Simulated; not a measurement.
# BGeH (singlet): correlated methods under varied settings at distance B2–H3 = 1.075 Å, part 2 of 2

Gaussian basis; the settings change from run to run. Earlier steps stand in the parts before.

**8. BCCD(T) on RHF/cc-pVDZ**

in.yaml

```yaml
crystal:
  periodic: [false, false, false]
  atoms:
    - {symbol: Ge, position_ang: [0.000000, 0.000000, 1.666873]}
    - {symbol: B, position_ang: [0.000000, 0.000000, -0.295937]}
    - {symbol: H, position_ang: [0.000000, 0.000000, -1.370937]}
basis:
  gaussian: {orbitals: cc-pVDZ}
magnetization: {spin_polarized: false}
correlation: {method: bccd_t, electrons: valence, diis_vectors: 12}
scf: {lower_state_search: off}
output: {forces: true}
```

On the command line:

```sh
$ dft run in.yaml --threads 1 --pin off --events-out ev --progress --plain --max-ram 2393MiB
```

The program printed:

```text
Functional definition: HF
  name "HF"
  cite "Fock, Z. Phys. 61, 126 (1930) doi:10.1007/BF01340294"
  parent pbe
  exchange = exact_x
  correlation = 0
these checks for a lower state are left out or cut short: starts, cluster_reference, orbital_swaps, neighbouring_geometries, increment
506 factors; integrals over basis functions are off by at most 9.9e-4 eV
mean field evaluation 1: about -57156.0183 eV, gradient 9.5e0 eV
mean field evaluation 2: about -57156.0333 eV, gradient 9.5e0 eV
mean field evaluation 4: about -57156.5861 eV, gradient 1.1e0 eV
mean field evaluation 8: about -57156.5921 eV, gradient 7.6e-4 eV
mean field -57156.59208502 eV, -2100.4660169948 hartree, gradient 4.6e-6 eV, S^2 0.000000; 0 other end points of the search recorded, 0 dependent functions left out; unrestricted orbitals would lower it
10 core orbitals not correlated: weight in the atoms' cores, before any rotation towards them, 1.000 or more for the frozen orbitals, at most 0.000 for the correlated occupied ones
reference -57156.59208502 eV, -2100.4660169948 hartree; 9, 9 occupied and 27, 27 virtual orbitals, 506 factors
second order -4.20262855 eV of doubles, -0.00000000 eV of singles
cycle   1  -4.79141563 eV  change   -5.9e-1 eV  update   8.1e-2
cycle   2  -5.07087569 eV  change   -2.8e-1 eV  update   3.6e-2
cycle   3  -5.10609297 eV  change   -3.5e-2 eV  update   1.6e-2
cycle   4  -5.10715691 eV  change   -1.1e-3 eV  update   8.3e-3
cycle   5  -5.11078163 eV  change   -3.6e-3 eV  update   5.3e-3
cycle   6  -5.11194837 eV  change   -1.2e-3 eV  update   3.7e-3
cycle   7  -5.11342893 eV  change   -1.5e-3 eV  update   1.9e-3
cycle   8  -5.11373049 eV  change   -3.0e-4 eV  update   7.8e-4
cycle   9  -5.11349750 eV  change    2.3e-4 eV  update   3.3e-4
cycle  10  -5.11348035 eV  change    1.7e-5 eV  update   1.4e-4
cycle  11  -5.11353829 eV  change   -5.8e-5 eV  update   4.5e-5
cycle  12  -5.11353846 eV  change   -1.7e-7 eV  update   1.5e-5
cycle  13  -5.11353047 eV  change    8.0e-6 eV  update   4.6e-6
cycle  14  -5.11353279 eV  change   -2.3e-6 eV  update   1.6e-6
perturbative correction -0.23139700 eV, -0.0085036830 hartree
the calculation of the forces begins
Total energy: -57161.93701481 eV, -2100.6624395417 hartree
Atom 0 at     0.000000     0.000000     1.666873 Å, force     0.000000     0.000000     0.523755 eV/Å
Atom 1 at     0.000000     0.000000    -0.295937 Å, force     0.000000     0.000000     3.842968 eV/Å
Atom 2 at     0.000000     0.000000    -1.370937 Å, force     0.000000    -0.000000    -4.366723 eV/Å
Dipole moment:    -0.000000    -0.000000    -0.125474 e Å
Checks for a lower state left out: starts, cluster_reference, orbital_swaps, neighbouring_geometries, increment
```

Run time: 1.6 s. Hardware: 1 thread of Intel Xeon 6975P-C, shared host.

From the report: correlation -5.3449 eV; largest double amplitude 0.17.

**9. CISD/cc-pVTZ**

in.yaml

```yaml
crystal:
  periodic: [false, false, false]
  atoms:
    - {symbol: Ge, position_ang: [0.000000, 0.000000, 1.666873]}
    - {symbol: B, position_ang: [0.000000, 0.000000, -0.295937]}
    - {symbol: H, position_ang: [0.000000, 0.000000, -1.370937]}
basis:
  gaussian: {orbitals: cc-pVTZ}
correlation: {active_space: {ras: {orbitals: [4, 0, 68], electrons: 8, max_holes: 2, max_particles: 2}, fixed_orbitals: true}}
scf: {lower_state_search: full}
```

The command is unchanged.

The program printed:

```text
Functional definition: HF
  name "HF"
  cite "Fock, Z. Phys. 61, 126 (1930) doi:10.1007/BF01340294"
  parent pbe
  exchange = exact_x
  correlation = 0
537 factors; integrals over basis functions are off by at most 1.5e-3 eV
mean field evaluation 1: about -57157.9833 eV, gradient 1.1e1 eV
mean field evaluation 2: about -57158.0357 eV, gradient 1.1e1 eV
mean field evaluation 4: about -57158.6829 eV, gradient 1.7e0 eV
mean field evaluation 8: about -57158.6949 eV, gradient 1.1e-1 eV
mean field evaluation 16: about -57157.9793 eV, gradient 1.0e1 eV
mean field evaluation 32: about -57158.6951 eV, gradient 2.7e-6 eV
mean field -57158.69511256 eV, -2100.5433018313 hartree, gradient 2.4e-6 eV, S^2 0.000000; 3 other end points of the search recorded, 0 dependent functions left out
reference -57158.69511256 eV, -2100.5433018313 hartree; 19, 19 occupied and 68, 68 virtual orbitals, 537 factors
state -57163.68298869 eV, -2100.7266028984 hartree
Total energy: -57163.68298869 eV, -2100.7266028984 hartree
```

It took 2.2 s on 1 thread of Intel Xeon 6975P-C, shared host.

From the report: 28,117 determinants.

**10. CCSD(T) on RHF/cc-pVDZ**

in.yaml

```yaml
crystal:
  periodic: [false, false, false]
  atoms:
    - {symbol: Ge, position_ang: [0.000000, 0.000000, 1.666873]}
    - {symbol: B, position_ang: [0.000000, 0.000000, -0.295937]}
    - {symbol: H, position_ang: [0.000000, 0.000000, -1.370937]}
basis:
  gaussian: {orbitals: cc-pVDZ}
magnetization: {spin_polarized: false}
correlation: {method: ccsd_t, electrons: valence, diis_vectors: 12}
```

The command is unchanged.

The program printed:

```text
Functional definition: HF
  name "HF"
  cite "Fock, Z. Phys. 61, 126 (1930) doi:10.1007/BF01340294"
  parent pbe
  exchange = exact_x
  correlation = 0
506 factors; integrals over basis functions are off by at most 9.9e-4 eV
mean field evaluation 1: about -57156.0183 eV, gradient 9.5e0 eV
mean field evaluation 2: about -57156.0333 eV, gradient 9.5e0 eV
mean field evaluation 4: about -57156.5861 eV, gradient 1.1e0 eV
mean field evaluation 8: about -57156.5921 eV, gradient 7.6e-4 eV
mean field evaluation 16: about -57156.0830 eV, gradient 8.4e0 eV
mean field evaluation 32: about -57156.5921 eV, gradient 4.6e-6 eV
mean field -57156.59208502 eV, -2100.4660169948 hartree, gradient 4.6e-6 eV, S^2 0.000000; 3 other end points of the search recorded, 0 dependent functions left out; unrestricted orbitals would lower it
10 core orbitals not correlated: weight in the atoms' cores, before any rotation towards them, 1.000 or more for the frozen orbitals, at most 0.000 for the correlated occupied ones
reference -57156.59208502 eV, -2100.4660169948 hartree; 9, 9 occupied and 27, 27 virtual orbitals, 506 factors
second order -4.20262855 eV of doubles, -0.00000000 eV of singles
cycle   1  -4.77774263 eV  change   -5.8e-1 eV  update   8.1e-2
cycle   2  -5.08367501 eV  change   -3.1e-1 eV  update   3.6e-2
cycle   3  -5.11695149 eV  change   -3.3e-2 eV  update   1.4e-2
cycle   4  -5.11915942 eV  change   -2.2e-3 eV  update   7.6e-3
cycle   5  -5.12162506 eV  change   -2.5e-3 eV  update   5.0e-3
cycle   6  -5.12246568 eV  change   -8.4e-4 eV  update   3.3e-3
cycle   7  -5.12375780 eV  change   -1.3e-3 eV  update   1.6e-3
cycle   8  -5.12399845 eV  change   -2.4e-4 eV  update   6.6e-4
cycle   9  -5.12374347 eV  change    2.5e-4 eV  update   2.8e-4
cycle  10  -5.12383302 eV  change   -9.0e-5 eV  update   1.1e-4
cycle  11  -5.12385407 eV  change   -2.1e-5 eV  update   3.3e-5
cycle  12  -5.12384410 eV  change    1.0e-5 eV  update   1.0e-5
perturbative correction -0.22116862 eV, -0.0081277967 hartree
Total energy: -57161.93709773 eV, -2100.6624425891 hartree
```

Run time: 0.75 s. Hardware: 1 thread of Intel Xeon 6975P-C, shared host.

From the report: correlation -5.3450 eV; T1 0.012; largest double amplitude 0.17.

**11. All runs side by side**

 † marks a result that the program doubts.

```csv
level,correlated,functions,energy (eV),time
CCSD on RHF/STO-3G †,all,24,-56507.1961,0.45 s
"MRCISD+Q(2,2)/cc-pVDZ (lowest root of an average)",outside noble gas,46,-57161.5787,0.87 s
MP2 on RHF/cc-pVDZ,outside noble gas,46,-57160.3041,0.45 s
BCCD on RHF/aug-cc-pVDZ,outside noble gas,68,-57161.4295,3.7 s
BCCD(T)/cc-pVDZ (on r2SCAN orbitals),all,46,-57162.2240,2.6 s
HF/def2-SVPD,,66,-57149.6666,1.1 s
BCCD(T) on RHF/cc-pVDZ,valence,46,-57161.9370,1.6 s
CISD/cc-pVTZ,outside noble gas,87,-57163.6830,2.2 s
CCSD(T) on RHF/cc-pVDZ,valence,46,-57161.9371,0.75 s
```

**12. Outcome**

This closing draws on all 2 parts.

```
quantity                           value
    runs                               9
quickest    CCSD on RHF/STO-3G †, 0.45 s
 slowest  BCCD on RHF/aug-cc-pVDZ, 3.7 s
```

What this shows: Total energies in different bases, with other cores or another treatment of relativity can't be set against each other. BCCD on RHF/aug-cc-pVDZ took 8 times as long as CCSD on RHF/STO-3G †; the jobs differ in more than the method.
